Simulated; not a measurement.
# MnCrSe3: a trial structure relaxed, part 2 of 3

Where does this trial cell of MnCrSe3 go when cell and atoms are let free?

DFT PBE, scalar-relativistic, plane waves, PAW. Earlier steps stand in the parts before.

### 4 Relaxation on the finer mesh

The end of the coarse run is made exact in the group found at a tolerance of 0.06 Å and reduced to its primitive cell.

The input, input.yaml:

```yaml
crystal:
  lattice:
    - [4.846430918, 0.0, 0.0]
    - [0.0, 4.846430918, 0.0]
    - [0.0, 0.0, 4.846430918]
  atoms:
    - { symbol: Mn, position: [0.5, 0.5, 0.5], spin: -5.28 }
    - { symbol: Cr, position: [0.0, 0.0, 0.0], spin: -2.75 }
    - { symbol: Se, position: [0.5, 0.0, 0.0] }
    - { symbol: Se, position: [0.0, 0.5, 0.0] }
    - { symbol: Se, position: [0.0, 0.0, 0.5] }
basis:
  ecutwfc: 420
kpoints:
  mp_grid: { grid: [8, 8, 8] }
hamiltonian:
  xc: pbe
scf:
  occupations: { method: gaussian, width: 0.1 }
output:
  forces: true
  stress: true
  eigenvalues: true
  populations: true
  write_density: true
  write_potential: true
  elf: true
  volumetric_format: npy
magnetization:
  spin_polarized: true
relax:
  adjacent_minimum: "off"
  f_tol: 0.01
  max_steps: 80
  cell: { stress_tol: 0.05 }
```

Run with:

```sh
dft run input.yaml --threads 1 --pin off --max-ram 2048MiB --backend cpu --events-out ev --progress --plain --runs-dir out
```

The log of the run:

```text
Warning: where an SCF of this run starts from atoms to list the orders of its open shells, Mn (site 0, from 0) starts with -5.00 μB on its 3d shell, in the place of the -5.28 μB that the deck gives it: its open shells can hold no more by Hund's first rule. To start from spheres of the given moment, type scf.initial_density.shell_occupations: []
Warning: RAYON_NUM_THREADS=1 ignored (pool sized by the plan → 1); use --threads N
Engine: dft, aarch64-unknown-linux-gnu
Pseudopotentials: kind: paw
Pseudopotential: Mn, paw, valence charge 15, recommended cutoff 420 eV (normal), Mn.paw
Pseudopotential: Cr, paw, valence charge 14, recommended cutoff 420 eV (normal), Cr.paw
Pseudopotential: Se, paw, valence charge 16, recommended cutoff 420 eV (normal), Se.paw
Functional definition: PBE
  parameter kappa = 0.804
  parameter beta = 0.06672455060314922
  exchange = pbe_x(kappa = kappa, mu = beta*pi^2/3)
  correlation = pbe_c(beta = beta)
Crystal: 5 atoms, lattice volume = 113.832 Å³
Basis set: ecut = 420 eV, 2205 PW (Γ), exchange–correlation on 72×72×72 points (8 copies of the dense FFT grid, shifted against one another)
Bands: 52, of which v1, the nominal top of the filled ones, is band 39 counted from 1 (38 counted from 0)
Symmetry: 48 space group operations
Space group: Pm-3m (ITA 221), of the structure as read, at distance tolerance 4.8e-5 Å
Magnetic group: BNS 221.92 (UNI 1594), of the structure as read, at distance tolerance 4.8e-5 Å
k-points: 35 of 512
Non-local potential: Mn, projectors of the file, l = 0: 3, l = 1: 2, l = 2: 3, l = 3: 1
Non-local potential: Cr, projectors of the file, l = 0: 3, l = 1: 2, l = 2: 3, l = 3: 1
Non-local potential: Se, projectors of the file, l = 0: 2, l = 1: 2, l = 2: 3, l = 3: 1
PAW form: soft (Blöchl's): semilocal exchange-correlation on the pseudo side does not see the compensation charge
PAW one-centre angular grid: Mn, 590 points (default); XC on 64 Gauss nodes
PAW one-centre angular grid: Cr, 590 points (default); XC on 64 Gauss nodes
PAW one-centre angular grid: Se, 590 points (default); XC on 64 Gauss nodes
Initial density: superposition of atomic densities (chi_scale 0.1, normalization cell, long waves kept (reshape's long-wave potential 0.01 eV rms))
Starting moments: Σ|m| = 8.03 μB on 2 of 5 sites
Initial wavefunctions: pseudopotential atomic-orbital guess
Functional: x = pbe(κ = 0.804, μ = 0.2195149727645171), c = pbe(β = 0.06672455060314922)
SCF iter   1: F=—  HF=-23684.023464 eV  |F-HF|=—  |Δ(HF+E_count)|=         —  Δρ=8.04e-2 (↑8.04e-2 ↓5.01e-2)  dr2=2.12e1  dr2_m=4.10e-1  M=-6.566 μB ∫|m|=6.961 μB  β_m=0.30  ethr=3.10e-3  ⟨swp⟩=6.4  Hψ=12392  notcnv=0  defer=30
Mixer restart at iter 1: flushing history
preconditioner: auto → Kerker (q_TF=auto, 2.556 Å⁻¹)  [metal: Δε(μ)=0.006 eV  Ē_g=8.459 eV  σ=0.100 eV  W_gap=0.03  n_scr=26 (ndim 8)  ℏωp=19.4 eV  f_vac=0.003  D(μ)=11.47/eV (n_scr^D=146)]
spin=Collinear: Kerker preconditioning applied to the charge; magnetization (m = ρ↑ − ρ↓) channel mixes plain (no charge-response kernel on spin).
SCF iter   2: F=—  HF=-23682.865573 eV  |F-HF|=—  |Δ(HF+E_count)|=    1.16e0  Δρ=2.77e-2 (↑2.77e-2 ↓1.99e-2)  dr2=3.15e0  dr2_m=9.40e-2  M=-7.116 μB ∫|m|=7.395 μB  β_m=0.37  ethr=3.10e-3  ⟨swp⟩=2.9  Hψ=7777  notcnv=0  defer=322
SCF iter   3: F=—  HF=-23682.385499 eV  |F-HF|=—  |Δ(HF+E_count)|=   4.80e-1  Δρ=1.11e-2 (↑1.11e-2 ↓1.05e-2)  dr2=3.84e-1  dr2_m=3.80e-2  M=-7.325 μB ∫|m|=7.617 μB  β_m=0.60  ethr=3.10e-3  ⟨swp⟩=2.1  Hψ=5189  notcnv=0  defer=322
SCF iter   4: F=—  HF=-23682.281902 eV  |F-HF|=—  |Δ(HF+E_count)|=   1.04e-1  Δρ=9.00e-3 (↑9.00e-3 ↓4.00e-3)  dr2=1.36e-1  dr2_m=1.88e-2  M=-7.488 μB ∫|m|=7.882 μB  β_m=0.80  ethr=4.98e-4  ⟨swp⟩=2.5  Hψ=7233  notcnv=0  defer=313
SCF iter   5: F=—  HF=-23682.333191 eV  |F-HF|=—  |Δ(HF+E_count)|=         —  Δρ=4.53e-3 (↑4.53e-3 ↓9.99e-4)  dr2=3.77e-2  dr2_m=4.89e-3  M=-7.527 μB ∫|m|=8.010 μB  β_m=0.80  ethr=1.76e-4  ⟨swp⟩=2.0  Hψ=4718  notcnv=0  defer=314
Mixer restart at iter 5: flushing history
SCF iter   6: F=—  HF=-23682.336260 eV  |F-HF|=—  |Δ(HF+E_count)|=   3.07e-3  Δρ=3.21e-3 (↑1.08e-3 ↓3.21e-3)  dr2=1.22e-2  dr2_m=3.69e-3  M=-7.545 μB ∫|m|=8.057 μB  β_m=0.79  ethr=4.89e-5  ⟨swp⟩=2.0  Hψ=6583  notcnv=0  defer=315
SCF iter   7: F=—  HF=-23682.331361 eV  |F-HF|=—  |Δ(HF+E_count)|=   4.90e-3  Δρ=1.40e-3 (↑7.10e-4 ↓1.40e-3)  dr2=5.79e-3  dr2_m=3.45e-4  M=-7.523 μB ∫|m|=8.040 μB  β_m=0.72  ethr=1.59e-5  ⟨swp⟩=2.3  Hψ=6674  notcnv=0  defer=314
SCF iter   8: F=—  HF=-23682.330872 eV  |F-HF|=—  |Δ(HF+E_count)|=   4.89e-4  Δρ=4.39e-4 (↑2.87e-4 ↓4.39e-4)  dr2=7.59e-4  dr2_m=7.13e-5  M=-7.523 μB ∫|m|=8.046 μB  β_m=0.86  ethr=7.52e-6  ⟨swp⟩=2.0  Hψ=5302  notcnv=0  defer=314
SCF iter   9: F=—  HF=-23682.331015 eV  |F-HF|=—  |Δ(HF+E_count)|=   1.43e-4  Δρ=3.91e-4 (↑3.66e-4 ↓3.91e-4)  dr2=3.58e-4  dr2_m=5.22e-5  M=-7.516 μB ∫|m|=8.039 μB  β_m=0.81  ethr=9.86e-7  ⟨swp⟩=2.0  Hψ=4616  notcnv=0  defer=314
SCF iter  10: F=—  HF=-23682.331069 eV  |F-HF|=—  |Δ(HF+E_count)|=   5.37e-5  Δρ=3.19e-4 (↑8.12e-5 ↓3.19e-4)  dr2=1.40e-4  dr2_m=2.96e-5  M=-7.520 μB ∫|m|=8.043 μB  β_m=0.90  ethr=4.65e-7  ⟨swp⟩=2.0  Hψ=5720  notcnv=0  defer=314
SCF iter  11: F=—  HF=-23682.331081 eV  |F-HF|=—  |Δ(HF+E_count)|=   1.28e-5  Δρ=1.68e-4 (↑4.21e-5 ↓1.68e-4)  dr2=5.35e-5  dr2_m=7.12e-6  M=-7.520 μB ∫|m|=8.043 μB  β_m=0.91  ethr=1.82e-7  ⟨swp⟩=1.7  Hψ=3753  notcnv=0  defer=314
SCF iter  12: F=—  HF=-23682.331224 eV  |F-HF|=—  |Δ(HF+E_count)|=   1.42e-4  Δρ=2.79e-5 (↑1.65e-5 ↓2.79e-5)  dr2=1.55e-6  dr2_m=7.54e-8  M=-7.518 μB ∫|m|=8.042 μB  β_m=0.77  ethr=6.95e-8  ⟨swp⟩=2.7  Hψ=5846  notcnv=0  defer=314
SCF iter  13: F=—  HF=-23687.886340 eV  |F-HF|=—  |Δ(HF+E_count)|=         —  Δρ=1.55e-1 (↑1.49e-1 ↓1.55e-1)  dr2=5.43e-2  dr2_m=2.41e1  M=-2.529 μB ∫|m|=7.219 μB  β_m=1.00  ethr=2.01e-9  ⟨swp⟩=2.0  Hψ=6092  notcnv=0  defer=314
Mixer restart at iter 13: flushing history
SCF iter  14: F=—  HF=-23682.381898 eV  |F-HF|=—  |Δ(HF+E_count)|=    5.50e0  Δρ=2.61e-2 (↑2.61e-2 ↓8.29e-3)  dr2=3.52e-1  dr2_m=3.02e-1  M=-2.226 μB ∫|m|=7.719 μB  β_m=0.77  ethr=6.49e-5  ⟨swp⟩=3.1  Hψ=8296  notcnv=0  defer=315
SCF iter  15: F=—  HF=-23682.313263 eV  |F-HF|=—  |Δ(HF+E_count)|=   6.86e-2  Δρ=1.33e-2 (↑1.33e-2 ↓3.97e-3)  dr2=2.88e-1  dr2_m=2.76e-2  M=-2.429 μB ∫|m|=7.503 μB  β_m=0.65  ethr=6.49e-5  ⟨swp⟩=3.0  Hψ=7899  notcnv=0  defer=390
SCF iter  16: F=—  HF=-23682.298425 eV  |F-HF|=—  |Δ(HF+E_count)|=   1.48e-2  Δρ=2.54e-3 (↑2.54e-3 ↓2.40e-3)  dr2=1.36e-3  dr2_m=5.95e-3  M=-2.318 μB ∫|m|=7.647 μB  β_m=0.82  ethr=6.49e-5  ⟨swp⟩=2.7  Hψ=6967  notcnv=0  defer=390
SCF iter  17: F=—  HF=-23682.300911 eV  |F-HF|=—  |Δ(HF+E_count)|=   2.49e-3  Δρ=1.10e-3 (↑5.78e-4 ↓1.10e-3)  dr2=3.07e-3  dr2_m=1.53e-4  M=-2.310 μB ∫|m|=7.649 μB  β_m=0.70  ethr=1.77e-6  ⟨swp⟩=2.0  Hψ=6875  notcnv=0  defer=383
SCF iter  18: F=—  HF=-23682.300353 eV  |F-HF|=—  |Δ(HF+E_count)|=   5.58e-4  Δρ=3.81e-4 (↑3.81e-4 ↓1.79e-4)  dr2=5.53e-4  dr2_m=2.15e-5  M=-2.303 μB ∫|m|=7.659 μB  β_m=0.85  ethr=1.77e-6  ⟨swp⟩=2.0  Hψ=6565  notcnv=0  defer=384
SCF iter  19: F=—  HF=-23682.300331 eV  |F-HF|=—  |Δ(HF+E_count)|=         —  Δρ=4.13e-4 (↑4.13e-4 ↓1.02e-4)  dr2=2.27e-4  dr2_m=4.39e-5  M=-2.296 μB ∫|m|=7.665 μB  ethr=7.18e-7  ⟨swp⟩=2.0  Hψ=4611  notcnv=0  defer=384
Mixer restart at iter 19: flushing history
SCF iter  20: F=—  HF=-23682.331223 eV  |F-HF|=—  |Δ(HF+E_count)|=         —  Δρ=2.13e-5 (↑9.48e-6 ↓2.13e-5)  dr2=8.80e-7  dr2_m=7.74e-8  M=-7.518 μB ∫|m|=8.042 μB  β_m=0.85  ethr=2.01e-9  ⟨swp⟩=3.3  Hψ=9716  notcnv=0  defer=212
SCF iter  21: F=—  HF=-23682.331224 eV  |F-HF|=—  |Δ(HF+E_count)|=   6.28e-7  Δρ=8.69e-6 (↑6.33e-6 ↓8.69e-6)  dr2=1.64e-7  dr2_m=2.26e-8  M=-7.518 μB ∫|m|=8.042 μB  β_m=0.85  ethr=1.14e-9  ⟨swp⟩=2.0  Hψ=6801  notcnv=0  defer=212
SCF iter  22: F=—  HF=-23682.331224 eV  |F-HF|=—  |Δ(HF+E_count)|=   1.94e-8  Δρ=8.67e-6 (↑3.13e-6 ↓8.67e-6)  dr2=1.98e-7  dr2_m=1.33e-8  M=-7.518 μB ∫|m|=8.042 μB  β_m=0.92  ethr=2.13e-10  ⟨swp⟩=2.0  Hψ=4930  notcnv=0  defer=212
SCF iter  23: F=—  HF=-23682.331224 eV  |F-HF|=—  |Δ(HF+E_count)|=   6.33e-8  Δρ=1.61e-5 (↑2.31e-6 ↓1.61e-5)  dr2=3.94e-7  dr2_m=5.93e-8  M=-7.519 μB ∫|m|=8.042 μB  β_m=0.78  ethr=2.13e-10  ⟨swp⟩=2.0  Hψ=6295  notcnv=0  defer=212  recentre
SCF iter  24: F=—  HF=-23682.331224 eV  |F-HF|=—  |Δ(HF+E_count)|=   7.13e-8  Δρ=1.79e-6 (↑1.16e-6 ↓1.79e-6)  dr2=1.15e-8  dr2_m=3.35e-10  M=-7.518 μB ∫|m|=8.042 μB  β_m=0.86  ethr=2.13e-10  ⟨swp⟩=2.0  Hψ=6277  notcnv=0  defer=212
SCF iter  25: F=-23682.331224 eV  HF=-23682.331224 eV  |F-HF|=1.17e-8  |Δ(HF+E_count)|=   4.70e-9  Δρ=2.23e-6 (↑8.98e-7 ↓2.23e-6)  dr2=1.50e-8  dr2_m=6.54e-10  M=-7.518 μB ∫|m|=8.042 μB  ethr=1.49e-11  ⟨swp⟩=9.2  Hψ=22030  notcnv=0
SCF 1 converged in 25 iterations: F = -23682.331224 eV  dr2 = 1.50e-8
relax step   1: F+E_penalty+E_count = -23682.33122401 eV  Δ(F+E_penalty+E_count) = +0.000e0 eV  max|allowed force component| = 1.102e-28 eV/Å  Δτ_max = 0.0000 Å  P = -0.076 GPa  Ω = 113.832 Å³  (25 SCF iters, dr2 threshold 1.00e-7 eV, accepted)
[... 17 lines left out ...]
relax step   2: F+E_penalty+E_count = -23682.33127963 eV  Δ(F+E_penalty+E_count) = -5.563e-5 eV  max|allowed force component| = 1.872e-29 eV/Å  Δτ_max = 0.0000 Å  P = -0.013 GPa  Ω = 113.712 Å³  energy of the carried Pulay correction = +2.198e-5 eV  (9 SCF iters, dr2 threshold 1.43e-8 eV, accepted)
[... 22 lines left out ...]
relax step   3: F+E_penalty+E_count = -23682.33125842 eV  Δ(F+E_penalty+E_count) = +2.122e-5 eV  max|allowed force component| = 4.970e-30 eV/Å  Δτ_max = 0.0000 Å  P = -0.014 GPa  Ω = 113.712 Å³  stress off target by 1.36e-2 GPa  SCF on the basis re-selected at this cell (its energy is not comparable with the rows above)  (14 SCF iters)
basis re-selected at this cell: Δ(F+E_penalty+E_count) = +2.122e-5 eV, ΔP = -0.000 GPa vs the last step (what re-selecting the basis moved, of the pressure what is left beyond the Pulay correction that the steps carried, after the strain that the cell walked since its last selection, with what the two solves' SCF thresholds leave and, on support functions, any second-order correction that the steps lacked; it is no measure of the basis error at this ecutwfc). This SCF's stress stands 1.36e-2 GPa from its target on what of the cell is left free (relax.cell.stress_tol is 5.00e-2 GPa) and its largest allowed force component is 4.97e-30 eV/Å (relax.f_tol is 1.00e-2 eV/Å): within both
SCF converged after 14 iterations
Magnetization: -7.5181 μB (34.7410 up, 42.2590 down)
Absolute magnetization: 8.0212 μB (∫|ρ↑−ρ↓|, with the PAW one-centre terms)
Spin contamination: 0.3673 ħ² per cell (⟨S²⟩ above its minimum at these occupations)
Per-site moments (μB) at R_I (Å): [(-4.82517585467135, 1.4131141428699774), (-2.4801341267184887, 0.9992225930139766), (0.06192087826352884, 0.9992225930139766), (0.06192087826352869, 0.9992225930139766), (0.06192087826352813, 0.9992225930139766)]
Free energy (F): -23682.331258 eV
Harris-Foulkes:  -23682.331258 eV  (|F-HF|=2.91e-11)
Internal energy: -23682.298743 eV  (E = F + TS)
E sigma→0 (E₀):  -23682.315001 eV
Entropy (-TS):   -0.032515 eV (-6.503 meV/atom)
Fermi energy:    8.992389 eV
--- Per-component energies (eV) ---
  E_band       = -1732.247408
  E_kinetic    = 993.438902
  E_local      = -11520.894989  (includes V_loc(G=0)·N_el)
  E_nonlocal   = -1449.394606
  E_hartree    = 5376.389792
  E_xc         = -559.114642
  E_vxc        = -608.893828  (∫ρ·V_xc dr)
  E_paw        = -8240.764948  (= ΣΔE_a)
  E_vpaw       = 100.718609  (= ΣTr[D̂ρ^β])
  E_aug_tail   = -0.001341  (compensation charges beyond the density's cutoff)
  E_ewald      = -8281.956912
  E_smearing   = -0.032515  (= −TS)
  E_closure    = 0.000000  (closes the sum)
  Σ components = -23682.331258   (vs F -23682.331258, Δ=0.00e0)
--- Forces (eV/Å), atoms counted from 1 ---
  atom   1  Mn     0.00000000    -0.00000000     0.00000000
  atom   2  Cr     0.00000000    -0.00000000     0.00000000
  atom   3  Se     0.00000000    -0.00000000    -0.00000000
  atom   4  Se     0.00000000     0.00000000    -0.00000000
  atom   5  Se    -0.00000000     0.00000000    -0.00000000
  max |Σ_I F_I| component: 6.71e-30 eV/Å
--- Stress (GPa, compression-positive) ---
       -0.013570      -0.000000      -0.000000
       -0.000000      -0.013570      -0.000000
       -0.000000      -0.000000      -0.013570
  P = ⅓ Tr σ = -0.0136 GPa (-0.136 kbar)
--- Band table (eV; the first three rows and the last of 70) ---
  k-point 0 ↑: bands = ["-68.7166", "-61.0879", "-38.5086", "-38.5079", "-38.5079", "-38.4952", "-38.4952", "-38.4952", "-38.4913", "-38.4913", "-38.4913", "-38.4855", "-38.4855", "-38.4855", "-38.4855", "-38.4855", "-38.4837", "-37.5445", "-37.5445", "-37.5445", "-32.5206", "-32.5206", "-32.5206", "-5.0325", "-3.1594", "-3.1594", "4.5891", "4.5891", "4.5891", "7.9317", "7.9317", "7.9317", "8.7441", "8.7441", "8.7441", "9.2628", "9.2628", "9.2628", "9.2903", "9.4754", "9.4754", "9.9715", "9.9715", "9.9715", "10.3235", "10.3235", "14.3483", "15.2201", "15.2201", "17.1375", "17.1375", "17.1375"]
[... 3 lines left out ...]
--- Relaxed structure (2 steps of the walk, 2 accepted, 1 SCFs on fresh bases) ---
  F+E_penalty+E_count = -23682.33125842 eV   max|allowed force component| = 4.970e-30 eV/Å   (the final SCF, on the basis selected at the relaxed cell)
  cell:  # Å, volume = 113.7116 Å³
    - [4.844715602492008, -1.6049416203226965e-35, 1.6049416203226965e-35]
    - [0.0, 4.844715602492008, 2.0061770254033706e-36]
    - [8.024708101613482e-36, 2.0061770254033706e-36, 4.844715602492008]
  atoms:
    - { symbol: Mn, position: [0.5, 0.5, 0.5] }
    - { symbol: Cr, position: [2.571660461315677e-36, -2.431952548930318e-37, -1.034873425076731e-37] }
    - { symbol: Se, position: [0.5, 9.055142469421235e-39, -1.2935917813459146e-38] }
    - { symbol: Se, position: [1.3298123512235995e-36, 0.5, -9.055142469421396e-38] }
    - { symbol: Se, position: [9.158629811929067e-37, -1.5911178910554737e-37, 0.5] }
--- Löwdin populations: 5 sites ---
  site symbol       q [e]    m [muB]
     0     Mn     13.9777    -4.9695
     1     Cr     13.4794    -2.7286
     2     Se     16.4243     0.0866
     3     Se     16.4243     0.0866
     4     Se     16.4243     0.0866
  spilling = 0.003508 (of n_electrons = 77.000000)
```

Run time: 2.9 min. Hardware: 1 thread of Arm Neoverse V1, shared host; peak memory 0.76 GiB.

Relaxation path:

```csv
step,energy from step 1 (eV/cell),largest force component (eV/Å),pressure (GPa),volume (Å³)
1,0.0000,0.0000,-0.08,113.83
2,-0.0001,0.0000,-0.01,113.71
3,0.0000,0.0000,-0.01,113.71
```

Step 1 is the start. Step 3 repeats the geometry before it on a plane-wave basis chosen anew for that cell, so its energy need not be comparable with the rows above.

|  | before | after | change |
| --- | --- | --- | --- |
| a (Å) | 4.846 | 4.845 | 0.0 % |
| b (Å) | 4.846 | 4.845 | 0.0 % |
| c (Å) | 4.846 | 4.845 | 0.0 % |
| volume (Å³/atom) | 22.77 | 22.74 | -0.1 % |
| shortest distance (Å) | 2.423 | 2.422 | 0.0 % |
| space group (0.01 Å) | Pm-3m | Pm-3m | same |

Forces and stress were held to the start's 48 operations: a distortion of lower symmetry was not tested.

By site:

```csv
atom,moment in the atom's sphere (μB),Löwdin electrons
Mn1,-4.83,13.98
Cr2,-2.48,13.48
Se3,0.06,16.42
Se4,0.06,16.42
Se5,0.06,16.42
```

The Löwdin counts miss 0.27 of the 77 electrons, which the atomic orbitals do not span, so they are no charges.

Density in a lattice plane of the grid's cell (edges 4.84 and 4.84 Å, at 0.000 of the third edge), which holds Cr and Se.

Ten even steps from ' ' (0.03 e/Å³) to '@' (41.53 e/Å³):
```
==--..              ..==++==..              ..--
....                  ......                  ..
                                                
                                                
                                                
                                                
                                                
....                                          ..
**==..                                      ..==
@@**::                                      ::**
**==..                                      ..==
....                                          ..
                                                
                                                
                                                
                                                
                                                
....                  ......                  ..
==--..              ..==++==..              ..--
++==::              --##@@##--              ::==
```
Columns run along the first of these edges and rows up along the second, over one cell in 24 and 20 even steps from the bottom left corner. Atoms in the plane (fractional): Cr at (0.00, 1.00), Se at (0.50, 1.00), Se at (0.00, 0.50).

ELF in the same plane.

Ten even steps from ' ' (0.03) to '@' (0.96):
```
@@@@%%++::..==##%%##++--::--++##%%##==..::++%%@@
####++--....==**######**++**######**==....--++##
----::......--++##################++--......::--
............::--++######%%######++--::..........
========--::....--==****##****==--....::--======
######**++--::....::--======--::....::--++**####
%%%%%%####++--..    ..........    ..--++####%%%%
++**########++--..              ..--++########**
::--++##%%##**==::              ::==**##%%##++--
  ..==##%%####++::..          ..::++####%%##==..
::--++##%%##**==::              ::==**##%%##++--
++**########++--..              ..--++########**
%%%%%%####++--..    ..........    ..--++####%%%%
######**++--::....::--======--::....::--++**####
========--::....--==****##****==--....::--======
............::--++######%%######++--::..........
----::......--++##################++--......::--
####++--....==**######**++**######**==....--++##
@@@@%%++::..==##%%##++--::--++##%%##==..::++%%@@
@@@@%%++::..==##%%##==..  ..==##%%##==..::++%%@@
```
Columns run along the first of these edges and rows up along the second, over one cell in 24 and 20 even steps from the bottom left corner. Atoms in the plane (fractional): Cr at (0.00, 1.00), Se at (0.50, 1.00), Se at (0.00, 0.50).

Both are smooth fields of the valence electrons: close to the nuclei they are not physical.

Spin density (up less down) in a lattice plane of the grid's cell (edges 4.84 and 4.84 Å, at 0.000 of the third edge), which holds Cr and Se.

Values in e/Å³, 12 rows by 12 columns:
```
-1.62 -0.97 -0.15 -0.01  0.02  0.02  0.00  0.02  0.02 -0.01 -0.15 -0.97
-0.09 -0.15 -0.07 -0.01  0.01  0.01  0.00  0.01  0.01 -0.01 -0.07 -0.15
-0.01 -0.01 -0.01  0.00  0.00  0.00  0.00  0.00  0.00  0.00 -0.01 -0.01
 0.03  0.02  0.01  0.00  0.00  0.00  0.00  0.00  0.00  0.00  0.01  0.02
 0.01  0.02  0.01  0.00  0.00  0.00  0.00  0.00  0.00  0.00  0.01  0.02
-0.04  0.00  0.00  0.00  0.00  0.00  0.00  0.00  0.00  0.00  0.00  0.00
 0.01  0.02  0.01  0.00  0.00  0.00  0.00  0.00  0.00  0.00  0.01  0.02
 0.03  0.02  0.01  0.00  0.00  0.00  0.00  0.00  0.00  0.00  0.01  0.02
-0.01 -0.01 -0.01  0.00  0.00  0.00  0.00  0.00  0.00  0.00 -0.01 -0.01
-0.09 -0.15 -0.07 -0.01  0.01  0.01  0.00  0.01  0.01 -0.01 -0.07 -0.15
-1.62 -0.97 -0.15 -0.01  0.02  0.02  0.00  0.02  0.02 -0.01 -0.15 -0.97
-4.29 -1.62 -0.09 -0.01  0.03  0.01 -0.04  0.01  0.03 -0.01 -0.09 -1.62
```
Columns run along the first of these edges and rows up along the second, over one cell in 12 and 12 even steps from the bottom left corner. Atoms in the plane (fractional): Cr at (0.00, 1.00), Se at (0.50, 1.00), Se at (0.00, 0.50).

The highest ELF values outside the cores: 0.80 in the shell around Se, 0.9 Å from Se.

(Continued in part 3 of 3.)
